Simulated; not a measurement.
**The series with 49 electrons, In to Es⁵⁰⁺**

Aim: how levels and radii change as the nucleus grows at a fixed number of electrons, all in [Kr] 4d10 5s2 5p1.

Method: scalar-relativistic Kohn-Sham, PBE, spin-polarised, spherical densities, point nucleus; open shells are filled with parallel spins first. Code: a radial shooting solver on a logarithmic mesh, Libxc functionals.

### 1 Starting point

| Item | Value |
| --- | --- |
| electrons | 49 |
| ions | In, Xe⁵⁺, Pr¹⁰⁺, Gd¹⁵⁺, Tm²⁰⁺, W²⁵⁺, Au³⁰⁺, Po³⁵⁺, Ac⁴⁰⁺, Pu⁴⁵⁺, Es⁵⁰⁺ |
| configuration | [Kr] 4d10 5s2 5p1 |

Outer shells as boxes (Hund's rule):

[Kr] 4d10 5s2 5p1
```
[Kr] core
4d [↑↓][↑↓][↑↓][↑↓][↑↓]
5s [↑↓]
5p [↑ ][  ][  ]
```

### 2 In

The run's settings:

```text
Z 49
configuration [Kr] 4d10 5s2 5p1
relativity scalar-relativistic
functional pbe,pbe
spin polarised
nucleus point
c 137.035999084
```

### 3 Xe⁵⁺

The run's settings:

```text
Z 54
configuration [Kr] 4d10 5s2 5p1 6s0 4f0
relativity scalar-relativistic
functional pbe,pbe
spin polarised
nucleus point
c 137.035999084
```

### 4 Pr¹⁰⁺

Settings, as their differences from step 3:

```diff
@@ -1,2 +1,2 @@
-Z 54
+Z 59
 configuration [Kr] 4d10 5s2 5p1 6s0 4f0
```

### 5 Gd¹⁵⁺

Settings, as their differences from step 4:

```diff
@@ -1,2 +1,2 @@
-Z 59
+Z 64
 configuration [Kr] 4d10 5s2 5p1 6s0 4f0
```

### 6 Tm²⁰⁺

Settings, as their differences from step 5:

```diff
@@ -1,2 +1,2 @@
-Z 64
+Z 69
 configuration [Kr] 4d10 5s2 5p1 6s0 4f0
```

### 7 W²⁵⁺

Settings, as their differences from step 6:

```diff
@@ -1,2 +1,2 @@
-Z 69
+Z 74
 configuration [Kr] 4d10 5s2 5p1 6s0 4f0
```

### 8 Au³⁰⁺

Settings, as their differences from step 7:

```diff
@@ -1,2 +1,2 @@
-Z 74
+Z 79
 configuration [Kr] 4d10 5s2 5p1 6s0 4f0
```

### 9 Po³⁵⁺

Settings, as their differences from step 8:

```diff
@@ -1,2 +1,2 @@
-Z 79
+Z 84
 configuration [Kr] 4d10 5s2 5p1 6s0 4f0
```

### 10 Ac⁴⁰⁺

Settings, as their differences from step 9:

```diff
@@ -1,2 +1,2 @@
-Z 84
+Z 89
 configuration [Kr] 4d10 5s2 5p1 6s0 4f0
```

### 11 Pu⁴⁵⁺

Settings, as their differences from step 10:

```diff
@@ -1,2 +1,2 @@
-Z 89
+Z 94
 configuration [Kr] 4d10 5s2 5p1 6s0 4f0
```

### 12 Es⁵⁰⁺

Settings, as their differences from step 11:

```diff
@@ -1,2 +1,2 @@
-Z 94
+Z 99
 configuration [Kr] 4d10 5s2 5p1 6s0 4f0
```

Before running it: what results should come out? Wanted: for each run, ion; E; ε(4d down); ε(5s up); ε(5s down); ε(5p up); ε(5p down, empty); <r>(5p up).

**Answer**, as computed:

```csv
ion,E (hartree),ε(4d down) (eV),ε(5s up) (eV),ε(5s down) (eV),ε(5p up) (eV),"ε(5p down, empty) (eV)",<r>(5p up) (bohr)
In,-5881.64187,-18.530,-8.444,-7.867,-2.778,-2.120,3.704
Xe⁵⁺,-7441.36832,-119.73,-74.309,-73.118,-59.738,-58.496,1.876
Pr¹⁰⁺,-9211.5300,-273.23,-176.09,-174.51,-152.24,-150.61,1.400
Gd¹⁵⁺,-11198.1452,-473.27,-310.36,-308.43,-275.90,-273.92,1.136
Tm²⁰⁺,-13409.0019,-718.32,-476.76,-474.50,-429.72,-427.42,0.9625
W²⁵⁺,-15853.5850,-1007.8,-675.73,-673.16,-613.49,-610.88,0.8369
Au³⁰⁺,-18543.3392,-1341.5,-908.24,-905.36,-827.32,-824.40,0.7411
Po³⁵⁺,-21492.1263,-1719.5,-1175.6,-1172.4,-1071.5,-1068.3,0.6650
Ac⁴⁰⁺,-24716.9132,-2141.8,-1479.6,-1476.1,-1346.5,-1342.9,0.6030
Pu⁴⁵⁺,-28238.8015,-2608.8,-1822.4,-1818.7,-1652.7,-1648.9,0.5513
Es⁵⁰⁺,-32084.6133,-3120.5,-2207.0,-2203.0,-1990.9,-1986.8,0.5074
```

In words: From In to Es⁵⁰⁺ the 5p up level deepens by a factor 717 and shrinks by a factor 7.30. The order of these tabulated levels, which need not hold every outer shell, does not change along the series. The configuration is held, so it need not be the ground state of every ion.

Timing: 11 timed runs behind this took 0.22 to 0.24 s of wall time each (median 0.23 s), on one thread (processor not recorded).
